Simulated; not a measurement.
# C3H8Cl3HfN: one molecule under many settings, part 2 of 2

Gaussian basis; the settings change from run to run. The steps go on from the part before.

## (7) r2SCAN50/def2-SVP

Set apart from the defaults: charge -1, multiplicity 2, D4 dispersion, high accuracy, the search for lower states set to light.

The input, in.yaml:

```yaml
crystal:
  periodic: [false, false, false]
  atoms:
    - {symbol: C, position_ang: [1.850507, -1.015230, -0.002951]}
    - {symbol: C, position_ang: [1.084644, 0.163911, 0.573961]}
    - {symbol: N, position_ang: [-0.298502, 0.233646, 0.139779]}
    - {symbol: C, position_ang: [-1.162484, -0.806233, 0.665788]}
    - {symbol: Hf, position_ang: [-1.250046, 1.524131, -1.026335]}
    - {symbol: Cl, position_ang: [-2.935313, 2.514268, 0.279398]}
    - {symbol: Cl, position_ang: [0.324989, 3.076131, -1.794900]}
    - {symbol: Cl, position_ang: [-2.225494, 0.286831, -2.770202]}
    - {symbol: H, position_ang: [1.851691, -0.977725, -1.094537]}
    - {symbol: H, position_ang: [2.886744, -0.993578, 0.341639]}
    - {symbol: H, position_ang: [1.421003, -1.970371, 0.305255]}
    - {symbol: H, position_ang: [1.110046, 0.123045, 1.672132]}
    - {symbol: H, position_ang: [1.582083, 1.093815, 0.285352]}
    - {symbol: H, position_ang: [-0.880224, -1.802055, 0.308611]}
    - {symbol: H, position_ang: [-1.156416, -0.805119, 1.762705]}
    - {symbol: H, position_ang: [-2.203218, -0.645468, 0.354294]}
basis:
  gaussian: {orbitals: def2-SVP}
total_charge: -1
magnetization: {spin_polarized: true, initial_magnetization: 1}
hamiltonian: {xc: {name: r2SCAN50}, dispersion: d4}
accuracy: high
scf: {lower_state_search: light}
```

Command:

```bash
dft run in.yaml --threads 4 --pin off --events-out ev --progress --plain --max-ram 66560MiB --backend cpu
```

Standard output (excerpt; [...] marks lines left out):

```text
Functional definition: r2SCAN50
  name "r2SCAN50"
  cite "Bursch, Neugebauer, Ehlert & Grimme, J. Chem. Phys. 156, 134105 (2022) doi:10.1063/5.0086040"
  cite "Furness, Kaplan, Ning, Perdew & Sun, J. Phys. Chem. Lett. 11, 8208 (2020) doi:10.1021/acs.jpclett.0c02405"
  cite "Furness, Kaplan, Ning, Perdew & Sun, J. Phys. Chem. Lett. 11, 9248 (2020) doi:10.1021/acs.jpclett.0c03077"
  parent r2scan
[...]
4309 factors; integrals over basis functions are off by at most 4.5e-8 eV
[...]
mean field -43590.77790180 eV, -1601.9315410006 hartree, gradient 9.6e-8 eV, S^2 0.753072; 6 other end points of the search recorded, 0 dependent functions left out
reference -43590.77790914 eV, -1601.9315412702 hartree; 49, 48 occupied and 133, 134 virtual orbitals, 4309 factors
Total energy: -43590.97348800 eV, -1601.9387286608 hartree
```

Wall time 81 s (4 threads of AMD EPYC 7R13, shared host); peak memory 2.2 GiB.

⟨S²⟩ 0.753.

## (8) PBEsol/def2-SVPD

This run has multiplicity 3, restricted open-shell orbitals, D3(BJ) dispersion, the search for lower states set to off.

in.yaml: that of step 7 with these lines changed.

```diff
@@ -20,7 +20,6 @@
 basis:
-  gaussian: {orbitals: def2-SVP}
-total_charge: -1
-magnetization: {spin_polarized: true, initial_magnetization: 1}
-hamiltonian: {xc: {name: r2SCAN50}, dispersion: d4}
-accuracy: high
-scf: {lower_state_search: light}
+  gaussian: {orbitals: def2-SVPD}
+magnetization: {spin_polarized: false, initial_magnetization: 2}
+hamiltonian: {xc: {name: PBEsol}, dispersion: d3bj}
+scf: {lower_state_search: off}
+output: {forces: true}
```

The command is unchanged.

Standard output (excerpt; [...] marks lines left out):

```text
Functional definition: PBEsol
  name "PBEsol"
  cite "Perdew et al., Phys. Rev. Lett. 100, 136406 (2008) doi:10.1103/PhysRevLett.100.136406"
  cite "Perdew, Burke & Ernzerhof, Phys. Rev. Lett. 77, 3865 (1996) doi:10.1103/PhysRevLett.77.3865"
  parent pbesol
[...]
2342 factors; their error is unknown
[...]
mean field -43496.01731888 eV, -1598.4491538094 hartree, gradient 2.1e-6 eV, S^2 2.000000; 0 other end points of the search recorded, 0 dependent functions left out
[...]
reference -43496.01738404 eV, -1598.4491562038 hartree; 49, 47 occupied and 211, 213 virtual orbitals, 2342 factors
Total energy: -43496.27234836 eV, -1598.4585259700 hartree
Atom 0 at     1.850507    -1.015230    -0.002951 Å, force    -0.207600    -0.067318    -0.001599 eV/Å
Atom 1 at     1.084644     0.163911     0.573961 Å, force    -0.316507     0.121823    -0.159372 eV/Å
[...]
Atom 8 at     1.851691    -0.977725    -1.094537 Å, force    -0.001506     0.076315    -0.546058 eV/Å
Atom 9 at     2.886744    -0.993578     0.341639 Å, force     0.474113     0.113111     0.190612 eV/Å
Atom 10 at     1.421003    -1.970371     0.305255 Å, force    -0.240640    -0.492822     0.189461 eV/Å
Atom 11 at     1.110046     0.123045     1.672132 Å, force    -0.058913    -0.200707     0.612335 eV/Å
Atom 12 at     1.582083     1.093815     0.285352 Å, force     0.094038     0.491304    -0.290056 eV/Å
Atom 13 at    -0.880224    -1.802055     0.308611 Å, force     0.364511    -0.662981    -0.144171 eV/Å
Atom 14 at    -1.156416    -0.805119     1.762705 Å, force     0.182907    -0.128708     0.685348 eV/Å
Atom 15 at    -2.203218    -0.645468     0.354294 Å, force    -0.336922     0.142715    -0.217500 eV/Å
Dipole moment:     0.706464    -1.190178     0.951707 e Å
Checks for a lower state left out: stability, starts, cluster_reference, orbital_swaps, neighbouring_geometries, increment
```

Wall time 8 s (4 threads of AMD EPYC 7R13, shared host); peak memory 0.55 GiB.

Largest force 3.851 eV/Å, dipole 8.07 D.

## (9) CCSD/def2-TZVPP

This run has atoms shaken by 0.03 Å, the search for lower states set to light.

The input, in.yaml:

```yaml
crystal:
  periodic: [false, false, false]
  atoms:
    - {symbol: C, position_ang: [1.883360, -0.997048, -0.024307]}
    - {symbol: C, position_ang: [1.064792, 0.157872, 0.546154]}
    - {symbol: N, position_ang: [-0.275440, 0.261482, 0.120555]}
    - {symbol: C, position_ang: [-1.136753, -0.816911, 0.681889]}
    - {symbol: Hf, position_ang: [-1.276558, 1.630674, -1.051111]}
    - {symbol: Cl, position_ang: [-2.946988, 2.506523, 0.285767]}
    - {symbol: Cl, position_ang: [0.341068, 3.079247, -1.815727]}
    - {symbol: Cl, position_ang: [-2.215542, 0.249302, -2.805639]}
    - {symbol: H, position_ang: [1.823967, -0.965270, -1.146140]}
    - {symbol: H, position_ang: [2.917994, -0.987776, 0.372579]}
    - {symbol: H, position_ang: [1.440845, -1.925805, 0.317736]}
    - {symbol: H, position_ang: [1.174182, 0.092345, 1.684034]}
    - {symbol: H, position_ang: [1.520512, 1.081528, 0.330786]}
    - {symbol: H, position_ang: [-0.879306, -1.836535, 0.324928]}
    - {symbol: H, position_ang: [-1.168035, -0.763074, 1.784387]}
    - {symbol: H, position_ang: [-2.202023, -0.684576, 0.367468]}
basis:
  gaussian: {orbitals: def2-TZVPP}
hamiltonian: {xc: {name: HF}}
correlation: {method: ccsd}
scf: {lower_state_search: light}
```

Command:

```bash
dft run in.yaml --threads 4 --pin off --events-out ev --progress --plain --max-ram 66560MiB --backend cuda --devices 0, --max-vram 37GiB
```

Standard output (excerpt; [...] marks lines left out):

```text
Functional definition: HF
  name "HF"
  cite "Fock, Z. Phys. 61, 126 (1930) doi:10.1007/BF01340294"
  parent pbe
[...]
2487 factors; integrals over basis functions are off by at most 1.6e-3 eV
[...]
mean field -43513.10953371 eV, -1599.0772811189 hartree, gradient 1.5e-6 eV, S^2 0.000000; 0 other end points of the search recorded, 0 dependent functions left out
19 core orbitals not correlated: weight in the atoms' cores, before any rotation towards them, 1.000 or more for the frozen orbitals, at most 0.000 for the correlated occupied ones
reference -43513.10953371 eV, -1599.0772811189 hartree; 29, 29 occupied and 370, 370 virtual orbitals, 2487 factors
second order -44.28288122 eV of doubles, -0.00000000 eV of singles
cycle   1  -44.93914793 eV  change   -6.6e-1 eV  update   1.7e-1
[...]
cycle  10  -46.22258658 eV  change   -4.6e-5 eV  update   4.8e-5
Total energy: -43559.33212029 eV, -1600.7759298448 hartree
```

Wall time 25 s (1 × H100 (card shared with other runs) with 4 threads of AMD EPYC 7R13, shared host); peak host memory 0.88 GiB.

T1 0.014.

## (10) MP2/def2-TZVPD

This run has high accuracy.

The input, in.yaml:

```yaml
crystal:
  periodic: [false, false, false]
  atoms:
    - {symbol: C, position_ang: [1.850507, -1.015230, -0.002951]}
    - {symbol: C, position_ang: [1.084644, 0.163911, 0.573961]}
    - {symbol: N, position_ang: [-0.298502, 0.233646, 0.139779]}
    - {symbol: C, position_ang: [-1.162484, -0.806233, 0.665788]}
    - {symbol: Hf, position_ang: [-1.250046, 1.524131, -1.026335]}
    - {symbol: Cl, position_ang: [-2.935313, 2.514268, 0.279398]}
    - {symbol: Cl, position_ang: [0.324989, 3.076131, -1.794900]}
    - {symbol: Cl, position_ang: [-2.225494, 0.286831, -2.770202]}
    - {symbol: H, position_ang: [1.851691, -0.977725, -1.094537]}
    - {symbol: H, position_ang: [2.886744, -0.993578, 0.341639]}
    - {symbol: H, position_ang: [1.421003, -1.970371, 0.305255]}
    - {symbol: H, position_ang: [1.110046, 0.123045, 1.672132]}
    - {symbol: H, position_ang: [1.582083, 1.093815, 0.285352]}
    - {symbol: H, position_ang: [-0.880224, -1.802055, 0.308611]}
    - {symbol: H, position_ang: [-1.156416, -0.805119, 1.762705]}
    - {symbol: H, position_ang: [-2.203218, -0.645468, 0.354294]}
basis:
  gaussian: {orbitals: def2-TZVPD}
hamiltonian: {xc: {name: HF}}
correlation: {method: mp2}
accuracy: high
```

Same command.

Standard output:

```text
Functional definition: HF
  name "HF"
  cite "Fock, Z. Phys. 61, 126 (1930) doi:10.1007/BF01340294"
  parent pbe
  exchange = exact_x
  correlation = 0
6573 factors; integrals over basis functions are off by at most 2.0e-6 eV
mean field evaluation 1: about -43506.9279 eV, gradient 4.8e1 eV
mean field evaluation 2: about -43507.1658 eV, gradient 4.9e1 eV
mean field evaluation 4: about -43513.2829 eV, gradient 6.2e0 eV
mean field evaluation 8: about -43513.4174 eV, gradient 4.7e-1 eV
mean field evaluation 16: about -43513.4182 eV, gradient 9.6e-9 eV
mean field -43513.41818539 eV, -1599.0886238590 hartree, gradient 2.6e-8 eV, S^2 0.000000; 0 other end points of the search recorded, 0 dependent functions left out
19 core orbitals not correlated: weight in the atoms' cores, before any rotation towards them, 1.000 or more for the frozen orbitals, at most 0.000 for the correlated occupied ones
reference -43513.41818539 eV, -1599.0886238590 hartree; 29, 29 occupied and 353, 353 virtual orbitals, 6573 factors
second order -42.89866445 eV of doubles, -0.00000000 eV of singles
Total energy: -43556.31684984 eV, -1600.6651206998 hartree
```

It took 13 s on 1 × H100 (card shared with other runs) with 4 threads of AMD EPYC 7R13, shared host; peak host memory 1.5 GiB.

## (11) All runs side by side

```
              level  charge  multiplicity               geometry  functions  energy (eV)   time
    B3LYP/def2-SVPD       0             1  relaxed, point charge        260   -43601.618   11 s
   PBE/ANO-RCC-VTZP       1             2                relaxed        438  -452752.523   19 s
    B3LYP/def2-TZVP       0             1                relaxed        323   -43618.923  7.5 s
PBE-QIDH/def2-TZVPD       0             1                relaxed        401   -43692.914   19 s
      PBE/def2-TZVP       0             1                relaxed        323   -43596.401  6.5 s
  r2SCAN50/def2-SVP      -1             2                relaxed        182   -43590.973   81 s
   PBEsol/def2-SVPD       0             3                relaxed        260   -43496.272    8 s
    CCSD/def2-TZVPP       0             1                 shaken        418   -43559.332   25 s
     MP2/def2-TZVPD       0             1                relaxed        401   -43556.317   13 s
```

## (12) Outcome

This closing draws on all 2 parts.

| quantity | value |
| --- | --- |
| runs | 9 |
| quickest | PBE/def2-TZVP, 6.5 s |
| slowest | r2SCAN50/def2-SVP, 81 s |
| spread of total energies, same state and geometry | 136.6 eV |

In words: r2SCAN50/def2-SVP took 12 times as long as PBE/def2-TZVP. The jobs differ in tasks and options as well as level. The totals spread over 137 eV; they can't be compared across methods or bases. Some of these runs are scalar-relativistic and others not, which shifts the totals of all-electron atoms past neon by eV; core potentials, where a basis has them, take the core out of the total altogether. At the PBE0-D4/def2-TZVP geometry and in the same state, runs without warnings or point charges leave forces up to 0.15 eV/Å (PBE-QIDH/def2-TZVPD).
